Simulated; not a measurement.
# Te in [Kr] 4d10 5s2 5p4: an all-electron calculation

What are the levels of neutral tellurium, how large are its shells, and how does its energy divide?

The numbers are computed with a radial shooting solver on a logarithmic mesh, Libxc functionals (Dirac Kohn-Sham, BLYP, spin-unpolarised, spherical densities, point nucleus; open shells are shared between the two j in proportion to 2j + 1), except any that are marked as measured or tabulated.

**The experiment to reproduce.**

NIST reports: ionisation energy of Te 9.00981 eV.

The results are compared with them further down.

### 1 The system

```
element       : tellurium (Z = 52)
charge        : 0
electrons     : 52
configuration : [Kr] 4d10 5s2 5p4
```

Outer shells as boxes (Hund's rule):

Te
```
[Kr] core
4d [↑↓][↑↓][↑↓][↑↓][↑↓]
5s [↑↓]
5p [↑↓][↑ ][↑ ]
```

In the logs a row gives level, spin channel, occupation and eigenvalue; Etot, Ekin, Encl (electron-nucleus), Eh (Hartree) and Exc are energies, all in hartree; err is the last residual, it the number of iterations.

### 2 Self-consistent calculation

Settings of this run:

```text
Z 52
configuration [Kr] 4d10 5s2 5p4
relativity Dirac
functional b88,lyp
spin unpolarised
j_filling average
nucleus point
c 137.035999084
```

Output:

```text
1s1/2   1   2.0000       -1161.69927093
2s1/2   1   2.0000        -178.08354137
2p1/2   1   2.0000        -166.86102643
2p3/2   1   4.0000        -156.76884979
3s1/2   1   2.0000         -35.42546334
3p1/2   1   2.0000         -30.81150384
3p3/2   1   4.0000         -28.93104852
3d3/2   1   4.0000         -20.78893757
3d5/2   1   6.0000         -20.39565465
4s1/2   1   2.0000          -6.02424268
4p1/2   1   2.0000          -4.43861107
4p3/2   1   4.0000          -4.08052102
4d3/2   1   4.0000          -1.55293208
4d5/2   1   6.0000          -1.49893750
5s1/2   1   2.0000          -0.55040625
5p1/2   1   1.3333          -0.23328322
5p3/2   1   2.6667          -0.20389311
Etot -6797.460339780526
Ekin 7189.34349365875
Encl -16512.36725997909
Eh 2702.2778518307705
Exc -176.71442529095583
err 8.860317450534315e-09
it 12
```

### 3 Orbitals and density

Radial moments (bohr):

```
level  occupation  energy (eV)      <r>  outermost maximum (interpolated)  90 % within  nodes
1s1/2           2       -31611  0.02781                            0.0179       0.0500      0
2s1/2           2      -4845.9   0.1194                             0.101        0.185      1
2p1/2           2      -4540.5   0.1008                            0.0779        0.165      0
2p3/2           4      -4265.9   0.1064                            0.0826        0.173      0
3s1/2           2      -963.98   0.3219                             0.293        0.474      2
3p1/2           2      -838.42   0.3123                             0.279        0.470      1
3p3/2           4      -787.25   0.3237                             0.290        0.486      1
3d3/2           4      -565.70   0.2947                             0.236        0.464      0
3d5/2           6      -554.99   0.2983                             0.239        0.469      0
4s1/2           2      -163.93   0.7645                             0.701         1.10      3
4p1/2           2      -120.78   0.8015                             0.721         1.17      2
4p3/2           4      -111.04   0.8303                             0.746         1.22      2
4d3/2           4      -42.257   0.9656                             0.806         1.48      1
4d5/2           6      -40.788   0.9780                             0.815         1.50      1
5s1/2           2      -14.977    2.081                              1.79         3.06      4
5p1/2     1.33333       -6.348    2.591                              2.10         3.94      3
5p3/2     2.66667       -5.548    2.729                              2.19         4.17      3
```

The radial density on a logarithmic grid:

```
r (bohr)  4πr²ρ (e/bohr)
 0.00112           2.225
 0.00174           4.709
 0.00267           9.496
 0.00415           18.38
 0.00639           32.38
 0.00993           50.75
  0.0153           65.62
  0.0237           66.79
  0.0366           59.37
  0.0568           70.55
  0.0875           86.69
   0.136           66.14
   0.209           67.95
   0.325           58.10
   0.504           23.23
   0.777           26.18
    1.21           10.90
    1.86           4.093
    2.89           1.839
    4.44          0.3411
    6.90         0.01726
```

Radial Coulomb (F) and exchange (G) integrals, eV:

```
integral        shells   value
      F0  5p3/2, 5p3/2   9.036
      F2  5p3/2, 5p3/2   4.727
      F0  5p3/2, 5p1/2   9.264
      F2  5p3/2, 5p1/2   4.842
      G0  5p3/2, 5p1/2   9.218
      G2  5p3/2, 5p1/2   4.830
      F0  5p3/2, 5s1/2  10.124
      G1  5p3/2, 5s1/2   6.336
      F0  5p3/2, 4d5/2  11.597
      F2  5p3/2, 4d5/2   2.873
```

X-ray form factor f at sin θ/λ (1/Å): 0.05: 50.90, 0.15: 44.87, 0.25: 38.73, 0.4: 31.42, 0.6: 24.26, 1: 16.99, 1.5: 11.73.

### 4 What came out

| quantity | value |
| --- | --- |
| total energy | -6797.46034 hartree |
| exchange-correlation share of it | 2.60 % |
| −T/E | 1.0577 |
| highest occupied level | 5p3/2, -5.548 eV |
| most extended occupied level | 5p3/2, <r> = 2.73 bohr |
| radius at density 0.001 e/bohr³ | 4.64 bohr |
| maxima of the radial density | 4 |
| ionisation energy, NIST | 9.010 (exp.) eV |

What this shows: 5 principal shells are occupied and 4 maxima appear in the radial density; where shells overlap, one shows as a shoulder or not at all. Relativity lifts −T/E to 1.058. Minus the highest eigenvalue, 5.548 eV, is 62 % of the tabulated ionisation energy (9.010 eV); the potential of a semilocal functional falls off too fast, so its top eigenvalue is too shallow. Spin polarisation and multiplet splitting are left out. Sharing an open shell by 2j + 1 raises it above the true ground level by a part of the spin-orbit splitting, which enters the differences from NIST.

Timing: the run behind this took 0.17 s of wall time on one thread (processor not recorded).
